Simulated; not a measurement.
# Excited configurations of In

How tightly is the outer electron of In held in higher orbitals? Ground state, ion and excited configurations are run in turn.

Program: a radial shooting solver on a logarithmic mesh, Libxc functionals. Level of theory: Dirac Kohn-Sham, PBE, spin-unpolarised, spherical densities, point nucleus; open shells are shared between the two j in proportion to 2j + 1. These are calculated values, not measurements, unless marked.

**1. What is computed**

```
element       : indium (Z = 49)
charge        : 0
electrons     : 49
configuration : [Kr] 4d10 5s2 5p1
```

The outer shells:

In
```
[Kr] core
4d [↑↓][↑↓][↑↓][↑↓][↑↓]
5s [↑↓]
5p [↑ ][  ][  ]
```

**2. Ground configuration: [Kr] 4d10 5s2 5p1**

The run's settings:

```text
Z 49
configuration [Kr] 4d10 5s2 5p1
relativity Dirac
functional pbe,pbe
spin unpolarised
j_filling average
nucleus point
c 137.035999084
```

**3. The ion: [Kr] 4d10 5s2**

Input: that of step 2 with these lines changed.

```diff
@@ -1,3 +1,3 @@
 Z 49
-configuration [Kr] 4d10 5s2 5p1
+configuration [Kr] 4d10 5s2
 relativity Dirac
```

**4. Outer electron in 4f: [Kr] 4d10 5s2 4f1**

Input: that of step 3 with these lines changed.

```diff
@@ -1,3 +1,3 @@
 Z 49
-configuration [Kr] 4d10 5s2
+configuration [Kr] 4d10 5s2 4f1
 relativity Dirac
```

**5. Outer electron in 5d: [Kr] 4d10 5s2 5d1**

Input: that of step 4 with these lines changed.

```diff
@@ -1,3 +1,3 @@
 Z 49
-configuration [Kr] 4d10 5s2 4f1
+configuration [Kr] 4d10 5s2 5d1
 relativity Dirac
```

**6. Outer electron in 5f: [Kr] 4d10 5s2 5f1**

Input: that of step 5 with these lines changed.

```diff
@@ -1,3 +1,3 @@
 Z 49
-configuration [Kr] 4d10 5s2 5d1
+configuration [Kr] 4d10 5s2 5f1
 relativity Dirac
```

**7. Outer electron in 6s: [Kr] 4d10 5s2 6s1**

Input: that of step 6 with these lines changed.

```diff
@@ -1,3 +1,3 @@
 Z 49
-configuration [Kr] 4d10 5s2 5f1
+configuration [Kr] 4d10 5s2 6s1
 relativity Dirac
```

**8. Outer electron in 6f: [Kr] 4d10 5s2 6f1**

Input: that of step 7 with these lines changed.

```diff
@@ -1,3 +1,3 @@
 Z 49
-configuration [Kr] 4d10 5s2 6s1
+configuration [Kr] 4d10 5s2 6f1
 relativity Dirac
```

**9. Outer electron in 7s: [Kr] 4d10 5s2 7s1**

Input: that of step 8 with these lines changed.

```diff
@@ -1,3 +1,3 @@
 Z 49
-configuration [Kr] 4d10 5s2 6f1
+configuration [Kr] 4d10 5s2 7s1
 relativity Dirac
```

**10. Outer electron in 7d: [Kr] 4d10 5s2 7d1**

Input: that of step 9 with these lines changed.

```diff
@@ -1,3 +1,3 @@
 Z 49
-configuration [Kr] 4d10 5s2 7s1
+configuration [Kr] 4d10 5s2 7d1
 relativity Dirac
```

**11. Outer electron in 7f: [Kr] 4d10 5s2 7f1**

Input: that of step 10 with these lines changed.

```diff
@@ -1,3 +1,3 @@
 Z 49
-configuration [Kr] 4d10 5s2 7d1
+configuration [Kr] 4d10 5s2 7f1
 relativity Dirac
```

What does the calculation give? Wanted: for each run, outer orbital; excitation; binding; n*; quantum defect; <r>.

As calculated:

```csv
outer orbital,excitation (eV),binding (eV),n*,quantum defect,<r> (bohr)
4f,4.462,0.912,3.863,0.137,17.31
5d,3.700,1.674,2.850,2.150,9.552
5f,4.744,0.631,4.645,0.355,29.28
6s,2.594,2.780,2.212,3.788,7.749
6f,4.918,0.456,5.463,0.537,43.89
7s,3.941,1.433,3.081,3.919,15.30
7d,4.669,0.705,4.392,2.608,29.02
7f,5.031,0.343,6.295,0.705,61.22
```

Binding is E(ion) − E, and n* = 1/√(2·binding) in atomic units. The Δ-SCF energy to the ion that was run is 5.374 eV (NIST's first ionisation energy, to the ion's ground state: 5.786 eV, measured). Mean quantum defects: f 0.43, d 2.38, s 3.85. They fall with l, since high-l orbitals stay out of the core. Self-interaction in the functional shifts them, so they are the method's values and not measured ones. Spin polarisation and multiplet splitting are left out, so open shells lie too high by an amount that depends on their filling. Sharing an open shell by 2j + 1 raises it above the true ground level by a part of the spin-orbit splitting, which enters the differences from NIST.

**Sources of the measured values.**

From NIST: ionisation energy of In 5.78636 eV.

Cost: 10 timed runs behind this took 0.13 to 1.1 s of wall time each (median 0.17 s), on one thread (processor not recorded).
